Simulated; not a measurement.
# Fe (Im-3m): cell relaxations under several functionals in Python

Aim: cell relaxations under several functionals, for Fe (Im-3m), run from a script.

The COD entry's cell or inner coordinates are ideal or old and differ from later refinements, so a difference from it is no clean test against experiment.

Computed with an electronic-structure code through its Python package. The levels of theory stand in the script.

### 1 The system

It takes space group Im-3m (No. 229, cubic). The conventional cell has a = 2.886 Å, b = 2.886 Å, c = 2.886 Å, α = 90.00°, β = 90.00°, γ = 90.00°. Fe (site symmetry m-3m) has 8 Fe at 2.50 Å as nearest neighbours.

fe.extxyz, read by the script:

```xyz
1
Lattice="-1.443 1.443 1.443 1.443 -1.443 1.443 1.443 1.443 -1.443" Properties=species:S:1:pos:R:3:initial_magmoms:R:1 pbc="T T T"
Fe    0.00000000    0.00000000    0.00000000  3.50
```

### 2 The code

Contents of run_lattice.py:

```python
"""Relaxed cell of Fe under several functionals."""

from dataclasses import dataclass

import dft as az
import numpy as np


@dataclass
class RunConfig:
    ecut: int = 530
    k_spacing: float = 0.32
    filling: str = "fermi_dirac"
    smearing_width: float = 0.02
    mixing_beta: float = 0.4
    extra_bands: int = 12
    fmax: float = 0.1


cfg = RunConfig()

def edges_and_angles(cell):
    cell = np.asarray(cell)
    a, b, c = np.linalg.norm(cell, axis=1)
    cosines = cell[1] @ cell[2] / (b * c), cell[0] @ cell[2] / (a * c), cell[0] @ cell[1] / (a * b)
    return (a, b, c, *np.degrees(np.arccos(cosines)))


def main() -> None:
    xtal = az.Crystal.from_extxyz("fe.extxyz")

    setup = (
        xtal.calculation()
        .basis(cfg.ecut, xc_grid=3)
        .kpoints(spacing=cfg.k_spacing)
        .occupations(cfg.filling, width=cfg.smearing_width)
        .spin(az.SpinTreatment.COLLINEAR)
        .mixing("msr1", ndim=12, beta=cfg.mixing_beta)
        .scf(extra_bands=cfg.extra_bands)
        .relax(cell=True, force_tolerance=cfg.fmax, max_steps=100)
    )

    levels = [("r2scan", "none"), ("pbe", "d4"), ("pbe", "d3bj"), ("rpbe", "none")]
    print("level            a       b       c    alpha   beta  gamma  V/atom  steps")
    for name, dispersion in levels:
        seen = []
        run = setup.functional(name, dispersion=dispersion).session().plan()
        out = run.execute(on_event=lambda e: seen.append(e) if e["event"] == "relax_step" else None)
        cell = out.lattice.cell_ang
        label = name if dispersion == "none" else f"{name}+{dispersion}"
        print("{:13s} {:7.4f} {:7.4f} {:7.4f} {:6.2f} {:6.2f} {:6.2f}".format(label, *edges_and_angles(cell)), f"{abs(np.linalg.det(cell)) / len(out.lattice.sites):7.3f} {len(seen):5d}")


if __name__ == "__main__":
    main()
```

### 3 The calls as engine input

The engine receives this input (first run):

```yaml
crystal:
  lattice:
    - [-1.443, 1.443, 1.443]
    - [1.443, -1.443, 1.443]
    - [1.443, 1.443, -1.443]
  atoms:
    - { symbol: Fe, position: [0.0, 0.0, 0.0], spin: 3.5 }
basis:
  ecutwfc: 530.0
  xc_grid: 3
kpoints:
  mp_grid:
    kspacing: 0.32
hamiltonian:
  xc: r2scan
  dispersion: none
magnetization:
  spin_polarized: true
scf:
  n_extra_bands: 12
  mixing:
    algorithm: msr1
    beta: 0.4
    ndim: 12
  occupations:
    method: fermi_dirac
    width: 0.02
relax:
  f_tol: 0.1
  max_steps: 100
  cell: {}
```

### 4 Launch

On the command line:

```bash
$ python run_lattice.py
```

What it wrote:

```text
level            a       b       c    alpha   beta  gamma  V/atom  steps
r2scan         2.4847  2.4847  2.4847 109.47 109.47 109.47  11.809     6
pbe+d4         2.4323  2.4323  2.4323 109.47 109.47 109.47  11.077     7
pbe+d3bj       2.4305  2.4305  2.4305 109.47 109.47 109.47  11.053     7
rpbe           2.4712  2.4712  2.4712 109.47 109.47 109.47  11.617     5
```

It took 50 s on 1 thread of Arm Neoverse V2, shared host; peak memory 0.39 GiB.

Lines on the test bed's own set-up are left out of the output.

### 5 The engine's runs

One row for each of the 4 runs:

| run | functional | dispersion | energy (eV/atom) | final volume (Å³/atom) | pressure (GPa) | moment (μB/cell) | SCF cycles in all | CPU time (s) |
| --- | --- | --- | --- | --- | --- | --- | --- | --- |
| 1 | r2scan | none | -4485.8914 | 11.81 | -0.02 | 2.67 | 55 | 16 |
| 2 | pbe | d4 | -4480.8531 | 11.08 | 0.00 | 2.13 | 54 | 13 |
| 3 | pbe | d3bj | -4480.8585 | 11.05 | 0.00 | 2.13 | 54 | 11 |
| 4 | rpbe | none | -4485.2797 | 11.62 | -0.03 | 2.14 | 43 | 8.4 |

Energies are free energies F = E - TS of the smeared occupations. Totals hang on method, basis and potentials, so only like runs compare.

### 6 Path of the relaxation of run 1

Step by step:

| step | E - E(step 1) (eV/cell) | largest force component (eV/Å) | pressure (GPa) | volume (Å³) |
| --- | --- | --- | --- | --- |
| 1 | 0.0000 | 0.0000 | -2.81 | 12.02 |
| 2 | -0.0018 | 0.0000 | -1.42 | 11.89 |
| 3 | -0.0022 | 0.0000 | 0.69 | 11.77 |
| 4 | -0.0023 | 0.0000 | 0.06 | 11.81 |
| 5 | -0.0023 | 0.0000 | 0.00 | 11.81 |
| 6 | -0.0022 | 0.0000 | -0.02 | 11.81 |

Step 1 is the start. Step 6 repeats the geometry before it on a plane-wave basis chosen anew for that cell, so its energy need not be comparable with the rows above.

Lengths and angles in the start's conventional setting:

|  | before | after | change |
| --- | --- | --- | --- |
| a (Å) | 2.886 | 2.869 | -0.6 % |
| b (Å) | 2.886 | 2.869 | -0.6 % |
| c (Å) | 2.886 | 2.869 | -0.6 % |
| volume (Å³/atom) | 12.02 | 11.81 | -1.7 % |
| shortest distance (Å) | 2.499 | 2.485 | -0.6 % |
| space group (0.01 Å) | Im-3m | Im-3m | same |

Forces and stress were held to the start's 48 operations: a distortion of lower symmetry was not tested.

### 7 How the relaxation of run 4 went

The steps of the relaxation:

| step | E - E(step 1) (eV/cell) | largest force component (eV/Å) | pressure (GPa) | volume (Å³) |
| --- | --- | --- | --- | --- |
| 1 | 0.0000 | 0.0000 | -5.80 | 12.02 |
| 2 | -0.0069 | 0.0000 | -2.50 | 11.76 |
| 3 | -0.0081 | 0.0000 | 0.70 | 11.58 |
| 4 | -0.0082 | 0.0000 | -0.02 | 11.62 |
| 5 | -0.0080 | 0.0000 | -0.03 | 11.62 |

Step 1 is the start. Step 5 repeats the geometry before it on a plane-wave basis chosen anew for that cell, so its energy need not be comparable with the rows above.

Lengths and angles in the start's conventional setting:

|  | before | after | change |
| --- | --- | --- | --- |
| a (Å) | 2.886 | 2.853 | -1.1 % |
| b (Å) | 2.886 | 2.853 | -1.1 % |
| c (Å) | 2.886 | 2.853 | -1.1 % |
| volume (Å³/atom) | 12.02 | 11.62 | -3.3 % |
| shortest distance (Å) | 2.499 | 2.471 | -1.1 % |
| space group (0.01 Å) | Im-3m | Im-3m | same |

The run keeps the 48 symmetry operations of the start, so it could not have lowered the symmetry.

### 8 Outcome

| quantity | value |
| --- | --- |
| runs compared | 4 |
| relaxed volume | 11.05 (pbe d3bj) to 11.81 Å³/atom (r2scan) |

What this shows: From smallest to largest: PBE+D3BJ (11.05 Å³ an atom, -8.0 % against the start), PBE+D4 (11.08 Å³ an atom, -7.8 % against the start), RPBE (11.62 Å³ an atom, -3.3 % against the start) and r2SCAN (11.81 Å³ an atom, -1.7 % against the start). The spread is 6.8 % in volume. In run 1, the volume shrank by 1.7 % over 4 moves, and the space group stayed Im-3m. In run 4, over 3 moves the cell shrank by 3.3 % in volume, and the space group stayed Im-3m. For a metal this k-point mesh is coarse: on a finer one energies can move by several to tens of meV an atom and pressures by half a GPa or more, differences at one mesh by less. Edges and angles that the script prints are those of the cell as typed, here a primitive one. Of the deposited cell: the entry's cell lengths or inner coordinates differ somewhat from later room-temperature determinations. r2SCAN tends to overestimate the moments of itinerant magnets.
